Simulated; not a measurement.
# AgPt3: stress in a strained cell, part 2 of 2

AgPt3 is deformed so: equal xy, yz and zx engineering shear strains of -1 %. What stress and forces result, by LAPW, PAW and all-electron datasets made for the crystal?

DFT LDA; a database cell (COD). «Crystal datasets» are all-electron PAW datasets made for this crystal. The steps go on from the part before.

### 4 PAW on the default files

input.yaml reads:

```yaml
crystal:
  lattice:
    - [3.9, -0.0195, -0.0195]
    - [-0.0195, 3.9, -0.0195]
    - [-0.0195, -0.0195, 3.9]
  atoms:
    - { symbol: Ag, position: [0.0, 0.0, 0.0] }
    - { symbol: Pt, position: [0.0, 0.5, 0.5] }
    - { symbol: Pt, position: [0.5, 0.0, 0.5] }
    - { symbol: Pt, position: [0.5, 0.5, 0.0] }
kpoints:
  mp_grid: { grid: [9, 9, 9] }
scf:
  occupations: { method: fermi_dirac, width: 0.08 }
hamiltonian:
  xc: lda
  pseudopotentials: { kind: paw }
output:
  forces: true
  stress: true
  eigenvalues: true
  efg: { contact_densities: true }
  write_density: true
  write_potential: true
  elf: true
  volumetric_format: npy
```

Run with:

```bash
$ dft run input.yaml --threads 1 --pin off --max-ram 4096MiB --backend cpu --events-out ev --progress --plain --runs-dir out
```

Output:

```text
Ag, Pt: output.efg is read without spin–orbit coupling, which moves field gradients at and beside such atoms by some per cent and up to a factor of two; PAW files take it under magnetization.noncollinear and magnetization.spin_orbit
Engine: dft
Pseudopotentials: kind: paw
Pseudopotential: Ag, paw, valence charge 19, recommended cutoff 420 eV (normal)
Pseudopotential: Pt, paw, valence charge 18, recommended cutoff 420 eV (normal)
Functional definition: SPW92
  exchange = slater_x
  correlation = pw_c
Crystal: 4 atoms, lattice volume = 59.315 Å³
Basis set: ecut = 420 eV, 1177 PW (Γ)
Bands: 44, of which v1, the nominal top of the filled ones, is band 37 counted from 1 (36 counted from 0)
Symmetry: 12 space group operations
Space group: R-3m (ITA 166), of the structure as read, at distance tolerance 3.9e-5 Å
k-points: 85 of 729
Non-local potential: Ag, projectors of the file, l = 0: 3, l = 1: 2, l = 2: 2, l = 3: 1
Non-local potential: Pt, projectors of the file, l = 0: 3, l = 1: 2, l = 2: 2, l = 3: 1
PAW form: soft (Blöchl's): semilocal exchange-correlation on the pseudo side does not see the compensation charge
PAW frozen core: Ag, regenerated for the run's functional, and the local potential with it (the file was generated under x = pbe(κ = 0.804, μ = 0.2195149727645171), c = pbe(β = 0.06672455060314922))
PAW frozen core: Pt, regenerated for the run's functional, and the local potential with it (the file was generated under x = pbe(κ = 0.804, μ = 0.2195149727645171), c = pbe(β = 0.06672455060314922))
PAW one-centre angular grid: Ag, 590 points (default); XC on 64 Gauss nodes
PAW one-centre angular grid: Pt, 590 points (default); XC on 64 Gauss nodes
Initial density: superposition of atomic densities (neutral atoms: chi_scale 0, normalization atom), corrected by the library's trained network
Initial wavefunctions: pseudopotential atomic-orbital guess
Functional: x = slater, c = lda
SCF iter   1: F=—  HF=-44193.064220 eV  |F-HF|=—  |Δ(HF+E_count)|=         —  Δρ=1.01e-2  dr2=4.30e-2  ethr=1.77e-3  ⟨swp⟩=5.9  Hψ=12291  notcnv=0  defer=32
preconditioner: auto → Kerker (q_TF=auto, 2.824 Å⁻¹)  [metal: Δε(μ)=0.016 eV  Ē_g=9.674 eV  σ=0.080 eV  W_gap=0.05  n_scr=26 (ndim 8)  ℏωp=30.9 eV  f_vac=0.000  D(μ)=3.39/eV (n_scr^D=26)]
SCF iter   2: F=—  HF=-44193.057940 eV  |F-HF|=—  |Δ(HF+E_count)|=   6.28e-3  Δρ=4.54e-3  dr2=7.70e-3  ethr=5.89e-5  ⟨swp⟩=2.3  Hψ=5893  notcnv=0  defer=53
SCF iter   3: F=—  HF=-44193.055872 eV  |F-HF|=—  |Δ(HF+E_count)|=   2.07e-3  Δρ=8.71e-4  dr2=2.78e-4  ethr=1.06e-5  ⟨swp⟩=2.0  Hψ=4646  notcnv=0  defer=53
SCF iter   4: F=—  HF=-44193.055804 eV  |F-HF|=—  |Δ(HF+E_count)|=   6.78e-5  Δρ=1.36e-4  dr2=1.32e-5  ethr=3.81e-7  ⟨swp⟩=2.4  Hψ=5948  notcnv=0  defer=53
SCF iter   5: F=—  HF=-44193.055801 eV  |F-HF|=—  |Δ(HF+E_count)|=   2.31e-6  Δρ=3.29e-5  dr2=1.07e-6  ethr=1.81e-8  ⟨swp⟩=2.4  Hψ=5887  notcnv=0  defer=53
SCF iter   6: F=-44193.055801 eV  HF=-44193.055801 eV  |F-HF|=6.77e-8  |Δ(HF+E_count)|=   2.99e-7  Δρ=9.01e-6  dr2=8.33e-8  ethr=1.37e-10  ⟨swp⟩=11.1  Hψ=23445  notcnv=0
SCF 1 converged in 6 iterations: F = -44193.055801 eV  dr2 = 8.33e-8
SCF converged after 6 iterations
Free energy (F): -44193.055801 eV
Harris-Foulkes:  -44193.055801 eV  (|F-HF|=6.77e-8)
Internal energy: -44192.986555 eV  (E = F + TS)
E sigma→0 (E₀):  -44193.021178 eV
Entropy (-TS):   -0.069246 eV (-17.311 meV/atom)
Fermi energy:    22.467172 eV
--- Per-component energies (eV) ---
  E_band       = -560.774120
  E_kinetic    = 2447.934540
  E_local      = -6328.343117  (includes V_loc(G=0)·N_el)
  E_nonlocal   = 707.532558
  E_hartree    = 2527.850182
  E_xc         = -967.587136
  E_vxc        = -1146.404517  (∫ρ·V_xc dr)
  E_paw        = -31303.063697  (= ΣΔE_a)
  E_vpaw       = -1297.200021  (= ΣTr[D̂ρ^β])
  E_aug_tail   = 0.000750  (compensation charges beyond the density's cutoff)
  E_ewald      = -11279.427051
  E_core_change = 2.116416  (= ΣΔE_core)
  E_smearing   = -0.069246  (= −TS)
  E_closure    = 0.000000  (closes the sum)
  Σ components = -44193.055801   (vs F -44193.055801, Δ=0.00e0)
--- Forces (eV/Å), atoms counted from 1 ---
  atom   1  Ag     0.00000000    -0.00000000     0.00000000
  atom   2  Pt     0.00000000     0.00000000    -0.00000000
  atom   3  Pt     0.00000000    -0.00000000     0.00000000
  atom   4  Pt     0.00000000    -0.00000000     0.00000000
  max |Σ_I F_I| component: 7.57e-29 eV/Å
--- Stress (GPa, compression-positive) ---
        2.393143       1.094023       1.094023
        1.094023       2.393143       1.094023
        1.094023       1.094023       2.393143
  P = ⅓ Tr σ = 2.3931 GPa (23.931 kbar)
--- PAW observables at the nuclei: V_zz in 10²¹ V/m², potentials from the cell's mean, atoms counted from 1 ---
  atom   1  Ag V_zz =    -0.380628   η = 0.0000   by run symmetry: allowed
            electrostatic potential = -7491.833157 V   contact ρ = 944550.415827 e/Å³
  atom   2  Pt V_zz =    +1.073479   η = 0.1460   by run symmetry: allowed
            electrostatic potential = -16128.081806 V   contact ρ = 12038555.528872 e/Å³
  atom   3  Pt V_zz =    +1.073479   η = 0.1460   by run symmetry: allowed
            electrostatic potential = -16128.081806 V   contact ρ = 12038555.528872 e/Å³
  atom   4  Pt V_zz =    +1.073479   η = 0.1460   by run symmetry: allowed
            electrostatic potential = -16128.081806 V   contact ρ = 12038555.528872 e/Å³
--- Band table (eV; the first three rows and the last of 85) ---
  k-point 0: bands = ["-75.9012", "-75.8650", "-75.8650", "-69.1911", "-32.7642", "-32.7486", "-32.7486", "-30.2135", "-30.2135", "-30.1821", "-29.9576", "-29.9519", "-29.9519", "-29.8618", "-29.8560", "-29.8560", "12.6185", "15.4012", "15.4012", "15.5750", "15.8256", "15.8303", "15.8303", "18.3186", "18.3186", "18.4862", "20.0860", "20.0860", "21.8779", "21.8779", "21.9162", "22.0583", "22.0583", "22.7895", "23.2393", "23.2393", "23.2544", "24.3855", "24.3932", "24.3932", "31.1490", "31.1490", "32.6196", "33.7213"]
  k-point 1: bands = ["-75.9002", "-75.8659", "-75.8649", "-69.1911", "-32.7638", "-32.7483", "-32.7483", "-30.2086", "-30.2051", "-30.1760", "-29.9584", "-29.9540", "-29.9527", "-29.8707", "-29.8622", "-29.8605", "12.7821", "15.4764", "15.5113", "15.6819", "15.8916", "15.9236", "15.9269", "18.2607", "18.3900", "18.5225", "19.9750", "20.1141", "21.4388", "21.4650", "21.8606", "21.9002", "22.0079", "22.6161", "22.6548", "22.6911", "23.2438", "23.6097", "25.3280", "25.3288", "30.9773", "31.3588", "32.9980", "33.7889"]
  k-point 2: bands = ["-75.8975", "-75.8686", "-75.8649", "-69.1911", "-32.7628", "-32.7475", "-32.7474", "-30.1953", "-30.1822", "-30.1577", "-29.9611", "-29.9603", "-29.9545", "-29.9014", "-29.8730", "-29.8720", "13.2583", "15.6562", "15.8154", "15.9942", "16.0757", "16.2089", "16.2139", "18.0258", "18.5859", "18.6906", "19.6598", "20.1931", "20.4719", "20.4981", "21.3725", "21.8343", "21.8587", "21.9520", "21.9757", "22.0739", "22.2953", "23.2434", "26.8056", "26.8077", "30.5873", "30.9046", "33.4041", "33.4161"]
  k-point 84: bands = ["-75.8784", "-75.8774", "-75.8749", "-69.1910", "-32.7677", "-32.7523", "-32.7519", "-30.3479", "-30.1145", "-30.1134", "-30.1131", "-29.9254", "-29.9251", "-29.8437", "-29.8431", "-29.8347", "15.1688", "15.2384", "15.2691", "15.8023", "17.8296", "17.8333", "18.1693", "18.2845", "18.4255", "18.6432", "18.8115", "18.9080", "20.7987", "21.0679", "21.1585", "21.5246", "21.7102", "21.7329", "22.1190", "22.1879", "22.8242", "22.9196", "23.3423", "23.4427", "27.9909", "28.1874", "28.5557", "29.8895"]
```

Wall time 7.8 s (1 thread of Intel Xeon 6975P-C (Granite Rapids), shared host); peak memory 0.53 GiB.

In short: pressure 2.39 GPa; no gap; Vzz Ag1 -0.38 (η = 0.00), Pt2 1.07 (η = 0.15) (10²¹ V/m²).

The fields are shown in the conventional cell of this run's space group, carried over from its grid by interpolation.

Density in a lattice plane of the grid's cell (edges 5.54 and 5.54 Å, at 0.000 of the third edge), which holds Ag and Pt.

Ten even steps from ' ' (0.25 e/Å³) to '@' (21.16 e/Å³):
```
##==::            ::--====--::            ::++##
--..              ..::--::..              ::--==
                  ......                  ......
                                                
                                                
                                                
  ......                  ......                
::--::..              ..::----::              ..
====--::            ..--====--::            ..--
++++--..          ..--++++++--..          ..--++
==--..            ::--====--..            ::--==
::..              ::----::..              ..::--
                  ......                  ......
                                                
                                                
                                                
  ......                  ......                
--==--::              ..::--::..              ..
####++::            ::--====--::            ::==
@@%%==..          ..--++++++--..          ..==%%
```
Columns run along the first of these edges and rows up along the second, over one cell in 24 and 20 even steps from the bottom left corner. Atoms in the plane (fractional): Ag at (0.00, 0.00), Pt at (1.00, 0.50), Pt at (0.50, 0.50), Pt at (0.50, 0.00).

ELF in the same plane.

Values, 12 rows by 12 columns:
```
0.64 0.40 0.19 0.26 0.47 0.65 0.65 0.47 0.27 0.17 0.39 0.63
0.30 0.19 0.22 0.26 0.35 0.45 0.36 0.27 0.22 0.17 0.30 0.39
0.21 0.26 0.26 0.30 0.26 0.26 0.30 0.26 0.26 0.21 0.17 0.17
0.43 0.47 0.35 0.26 0.25 0.26 0.36 0.47 0.42 0.26 0.22 0.27
0.67 0.65 0.45 0.26 0.26 0.46 0.65 0.67 0.47 0.26 0.27 0.47
0.67 0.65 0.36 0.30 0.36 0.65 0.67 0.65 0.36 0.30 0.36 0.65
0.67 0.47 0.27 0.26 0.47 0.67 0.65 0.46 0.26 0.26 0.45 0.65
0.43 0.27 0.22 0.26 0.42 0.47 0.36 0.26 0.25 0.26 0.35 0.47
0.21 0.17 0.17 0.21 0.26 0.26 0.30 0.26 0.26 0.30 0.26 0.26
0.30 0.39 0.30 0.17 0.22 0.27 0.36 0.45 0.35 0.26 0.22 0.19
0.64 0.63 0.39 0.17 0.27 0.47 0.65 0.65 0.47 0.26 0.19 0.40
0.87 0.64 0.30 0.21 0.43 0.67 0.67 0.67 0.43 0.21 0.30 0.64
```
Columns run along the first of these edges and rows up along the second, over one cell in 12 and 12 even steps from the bottom left corner. Atoms in the plane (fractional): Ag at (0.00, 0.00), Pt at (1.00, 0.50), Pt at (0.50, 0.50), Pt at (0.50, 0.00).

Both are smooth fields of the valence electrons: close to the nuclei they are not physical.

### 5 Datasets made for this crystal

Changes to input.yaml since step 4:

```diff
@@ -16,3 +16,3 @@
   xc: lda
-  pseudopotentials: { kind: paw }
+  pseudopotentials: { kind: all_electron, datasets: crystal }
 output:
@@ -22,5 +22 @@
   efg: { contact_densities: true }
-  write_density: true
-  write_potential: true
-  elf: true
-  volumetric_format: npy
```

Run with:

```bash
$ dft run input.yaml --threads 1 --pin off --max-ram 4096MiB --backend cpu --events-out ev --progress --plain --runs-dir out
```

Output:

```text
hamiltonian.pseudopotentials.datasets: crystal makes datasets for this crystal and solves the spheres of its atoms anew in each pass: cutoff 280.0 eV, the density's 1120.0 eV; for an error of 0.50 meV an atom under PBE, 2.0 meV for the cell; an energy difference from a run of another recipe may be off by several times the error for the cell, under r2SCAN by more, where some 0.1 meV an atom stays at smaller errors; Ag in spheres of 1.371 Å, 19 of its electrons in bands; Pt in spheres of 1.371 Å, 18 of its electrons in bands
Ag, Pt: output.efg is read without spin–orbit coupling, which moves field gradients at and beside such atoms by some per cent and up to a factor of two; PAW files take it under magnetization.noncollinear and magnetization.spin_orbit
Engine: dft
Pseudopotentials: kind: all_electron
Pseudopotential: Ag, paw, valence charge 19, recommended cutoff 280 eV (normal), Koelling and Harmon's equation, gaussian nucleus
Pseudopotential: Pt, paw, valence charge 18, recommended cutoff 280 eV (normal), Koelling and Harmon's equation, gaussian nucleus
Functional definition: SPW92
  exchange = slater_x
  correlation = pw_c
Crystal: 4 atoms, lattice volume = 59.315 Å³
Basis set: ecut = 280 eV, 619 PW (Γ)
Bands: 44, of which v1, the nominal top of the filled ones, is band 37 counted from 1 (36 counted from 0)
Symmetry: 12 space group operations
Space group: R-3m (ITA 166), of the structure as read, at distance tolerance 3.9e-5 Å
k-points: 85 of 729
Non-local potential: Ag, projectors of the file, l = 0: 2, l = 1: 2, l = 2: 2
Non-local potential: Pt, projectors of the file, l = 0: 2, l = 1: 2, l = 2: 2
PAW form: soft (Blöchl's): semilocal exchange-correlation on the pseudo side does not see the compensation charge
PAW one-centre angular grid: Ag, 590 points (default); XC on its mesh's 1873 points in the sphere
PAW one-centre angular grid: Pt, 590 points (default); XC on its mesh's 1815 points in the sphere
Initial density: superposition of atomic densities (neutral atoms: chi_scale 0, normalization atom)
Initial wavefunctions: pseudopotential atomic-orbital guess
Functional: x = slater, c = lda
iter 1 solved again at ethr=8.77e-3 eV; its pass at ethr=1.00e-1 eV (dr2=6.40e0 eV) is discarded
SCF iter   1: F=—  HF=-1646564.454325 eV  |F-HF|=—  |Δ(HF+E_count)|=         —  Δρ=1.09e-1  dr2=6.82e0  ethr=8.77e-3  ⟨swp⟩=2.8  Hψ=18183  notcnv=0
preconditioner: auto → Kerker (q_TF=auto, 2.824 Å⁻¹)  [metal: Δε(μ)=0.018 eV  Ē_g=9.451 eV  σ=0.080 eV  W_gap=0.06  n_scr=26 (ndim 8)  ℏωp=30.9 eV  f_vac=0.000  D(μ)=3.15/eV (n_scr^D=26)]
SCF iter   2: F=—  HF=-1646563.156451 eV  |F-HF|=—  |Δ(HF+E_count)|=    1.30e0  Δρ=5.97e-2  dr2=2.13e0  ethr=8.77e-3  ⟨swp⟩=2.0  Hψ=7481  notcnv=0  defer=1
SCF iter   3: F=—  HF=-1646562.378857 eV  |F-HF|=—  |Δ(HF+E_count)|=   7.78e-1  Δρ=2.36e-2  dr2=4.53e-1  ethr=2.92e-3  ⟨swp⟩=3.0  Hψ=8642  notcnv=0  defer=1
iter 4 solved again at ethr=3.55e-5 eV; its pass at ethr=6.20e-4 eV (dr2=2.59e-2 eV) is discarded
SCF iter   4: F=—  HF=-1646562.314966 eV  |F-HF|=—  |Δ(HF+E_count)|=   6.39e-2  Δρ=8.60e-3  dr2=2.58e-2  ethr=3.55e-5  ⟨swp⟩=2.0  Hψ=16685  notcnv=0  defer=1
SCF iter   5: F=—  HF=-1646562.424167 eV  |F-HF|=—  |Δ(HF+E_count)|=   1.09e-1  Δρ=5.41e-3  dr2=1.59e-2  ethr=3.53e-5  ⟨swp⟩=3.0  Hψ=8800  notcnv=0
SCF iter   6: F=—  HF=-1646562.427977 eV  |F-HF|=—  |Δ(HF+E_count)|=   3.81e-3  Δρ=2.17e-3  dr2=2.68e-3  ethr=2.18e-5  ⟨swp⟩=3.0  Hψ=8285  notcnv=0
SCF iter   7: F=—  HF=-1646562.427981 eV  |F-HF|=—  |Δ(HF+E_count)|=   3.24e-6  Δρ=1.05e-3  dr2=6.00e-4  ethr=3.67e-6  ⟨swp⟩=2.2  Hψ=7907  notcnv=0
SCF iter   8: F=—  HF=-1646562.427843 eV  |F-HF|=—  |Δ(HF+E_count)|=   1.38e-4  Δρ=9.31e-5  dr2=4.34e-6  ethr=8.21e-7  ⟨swp⟩=3.0  Hψ=7605  notcnv=0
SCF iter   9: F=—  HF=-1646562.427864 eV  |F-HF|=—  |Δ(HF+E_count)|=   2.09e-5  Δρ=1.69e-4  dr2=2.23e-5  ethr=5.94e-9  ⟨swp⟩=3.3  Hψ=9069  notcnv=0
SCF iter  10: F=—  HF=-1646562.427861 eV  |F-HF|=—  |Δ(HF+E_count)|=   2.66e-6  Δρ=6.48e-5  dr2=3.44e-6  ethr=5.94e-9  ⟨swp⟩=3.0  Hψ=7937  notcnv=0
SCF iter  11: F=-1646562.427861 eV  HF=-1646562.427861 eV  |F-HF|=4.80e-8  |Δ(HF+E_count)|=   5.61e-7  Δρ=1.08e-5  dr2=7.77e-8  ethr=4.72e-9  ⟨swp⟩=3.0  Hψ=7850  notcnv=0
SCF 1 converged in 11 iterations: F = -1646562.427889 eV  dr2 = 7.77e-8
  Residual-converged pass: ⟨swp⟩=3.0  Hψ=7981  notcnv=0  max |occ|·‖R‖ = 6.6e-6 eV (tolerance 6.7e-6 eV)  dr2=7.74e-8  dr2_onsite=1.97e-8  max |Δocc| = 9.7e-10
SCF converged after 11 iterations
Free energy (F): -1646562.427889 eV
Harris-Foulkes:  -1646562.427889 eV  (|F-HF|=4.80e-8)
Internal energy: -1646562.358785 eV  (E = F + TS)
E sigma→0 (E₀):  -1646562.393337 eV
Entropy (-TS):   -0.069104 eV (-17.276 meV/atom)
Past the cutoff: the bands carry plane waves up to 1.75 times it, of which those up to 1.5 times it add -0.000563 eV an atom, each by itself; the spheres take 0.000551 eV an atom off the energy for waves past 1.75 times it
By the cutoff:   a pressure is off by up to 0.011 GPa (1.2 times the spheres' own share and the shells' term, over an atom's volume, and 0.004 GPa: a bound that held against runs at twice the plane waves)
Past the cutoffs: a stress includes 0.0011 GPa for waves and charges beyond them, in addition to the slope of what the spheres take
In the spheres:  the bands' charges fall short by 6.5e-6 e at most (sound up to 1e-3)
Fermi energy:    27.070901 eV
--- Per-component energies (eV) ---
  The terms above E_closure are by the made datasets' own strengths, without shells solved beside the bands.
--- Forces (eV/Å), atoms counted from 1 ---
  atom   1  Ag     0.00000000     0.00000000     0.00000000
  atom   2  Pt    -0.00000000     0.00000000    -0.00000000
  atom   3  Pt     0.00000000     0.00000000     0.00000000
  atom   4  Pt    -0.00000000    -0.00000000    -0.00000000
  max |Σ_I F_I| component: 8.68e-30 eV/Å
--- Stress (GPa, compression-positive) ---
        2.409069       1.093176       1.093176
        1.093176       2.409069       1.093176
        1.093176       1.093176       2.409069
  P = ⅓ Tr σ = 2.4091 GPa (24.091 kbar)
--- PAW observables at the nuclei: V_zz in 10²¹ V/m², potentials from the cell's mean, atoms counted from 1 ---
  atom   1  Ag V_zz =    -0.388483   η = 0.0000   by run symmetry: allowed
            electrostatic potential = -7487.684662 V   contact ρ = 944531.313031 e/Å³
  atom   2  Pt V_zz =    +1.072928   η = 0.1657   by run symmetry: allowed
            electrostatic potential = -16121.620754 V   contact ρ = 12031194.847717 e/Å³
  atom   3  Pt V_zz =    +1.072928   η = 0.1657   by run symmetry: allowed
            electrostatic potential = -16121.620754 V   contact ρ = 12031194.847727 e/Å³
  atom   4  Pt V_zz =    +1.072928   η = 0.1657   by run symmetry: allowed
            electrostatic potential = -16121.620754 V   contact ρ = 12031194.847769 e/Å³
--- Band table (eV; the first three rows and the last of 85) ---
  k-point 0: bands = ["-71.2791", "-71.2429", "-71.2429", "-64.5655", "-28.1440", "-28.1295", "-28.1295", "-25.5951", "-25.5951", "-25.5645", "-25.3425", "-25.3364", "-25.3364", "-25.2432", "-25.2387", "-25.2387", "17.2186", "19.9995", "19.9995", "20.1754", "20.4252", "20.4299", "20.4299", "22.9210", "22.9210", "23.0891", "24.6880", "24.6880", "26.4810", "26.4810", "26.5195", "26.6626", "26.6626", "27.3922", "27.8453", "27.8453", "27.8603", "28.9824", "28.9902", "28.9902"]
  k-point 1: bands = ["-71.2781", "-71.2438", "-71.2429", "-64.5655", "-28.1436", "-28.1292", "-28.1292", "-25.5902", "-25.5867", "-25.5584", "-25.3433", "-25.3384", "-25.3371", "-25.2525", "-25.2446", "-25.2432", "17.3822", "20.0747", "20.1096", "20.2823", "20.4911", "20.5232", "20.5265", "22.8629", "22.9923", "23.1253", "24.5768", "24.7161", "26.0409", "26.0672", "26.4640", "26.5039", "26.6119", "27.2191", "27.2592", "27.2949", "27.8497", "28.2074", "29.9271", "29.9279"]
  k-point 2: bands = ["-71.2754", "-71.2466", "-71.2428", "-64.5655", "-28.1426", "-28.1283", "-28.1283", "-25.5767", "-25.5638", "-25.5399", "-25.3460", "-25.3447", "-25.3389", "-25.2836", "-25.2552", "-25.2548", "17.8582", "20.2548", "20.4137", "20.5946", "20.6751", "20.8086", "20.8135", "22.6276", "23.1881", "23.2931", "24.2610", "24.7949", "25.0733", "25.0994", "25.9755", "26.4376", "26.4618", "26.5556", "26.5794", "26.6729", "26.8977", "27.8493", "31.4054", "31.4074"]
  k-point 84: bands = ["-71.2563", "-71.2553", "-71.2529", "-64.5655", "-28.1476", "-28.1332", "-28.1328", "-25.7280", "-25.4992", "-25.4981", "-25.4979", "-25.3048", "-25.3046", "-25.2279", "-25.2274", "-25.2194", "19.7682", "19.8377", "19.8686", "20.4017", "22.4291", "22.4329", "22.7710", "22.8863", "23.0277", "23.2460", "23.4141", "23.5107", "25.4007", "25.6690", "25.7598", "26.1241", "26.3142", "26.3368", "26.7216", "26.7909", "27.4290", "27.5209", "27.9443", "28.0448"]
```

Run time: 56 s. Hardware: 1 thread of Intel Xeon 6975P-C (Granite Rapids), shared host; peak memory 1.3 GiB.

In short: pressure 2.41 GPa; no gap; Vzz Ag1 -0.39 (η = 0.00), Pt2 1.07 (η = 0.17) (10²¹ V/m²).

### 6 Side by side

Stress (GPa, compression positive):

| method | xx | yy | zz | yz | xz | xy |
| --- | --- | --- | --- | --- | --- | --- |
| LAPW | 2.41 | 2.41 | 2.41 | 1.09 | 1.09 | 1.09 |
| PAW | 2.39 | 2.39 | 2.39 | 1.09 | 1.09 | 1.09 |
| crystal datasets | 2.41 | 2.41 | 2.41 | 1.09 | 1.09 | 1.09 |

```
          method  pressure (GPa)  Vzz Ag1 (10²¹ V/m²)  Vzz Pt2 (10²¹ V/m²)  SCF cycles, by the record's count
            LAPW            2.41                    –                    –                                 12
             PAW            2.39                -0.38                 1.07                                  6
crystal datasets            2.41                -0.39                 1.07                                 11
```

### 7 Results

The summary covers parts 1 to 2.

| quantity | value |
| --- | --- |
| pressure | LAPW 2.41, PAW 2.39, crystal datasets 2.41 GPa |
| largest shear or deviatoric stress (LAPW) | 1.09 GPa |

**Reading.** The largest part of the stress beyond the pressure is 1.09 GPa in size; the atoms are carried along and not relaxed. No run of the undeformed cell stands beside it, so pressure and stress hold what the given cell had before the change, as far as its symmetry allows. PAW: stress within 0.02 GPa of LAPW. Crystal datasets: stress within 0.01 GPa of LAPW. Spin-orbit coupling is left out, though the cell holds Pt; in elements this heavy it can shift bands and gaps by tenths of an eV.
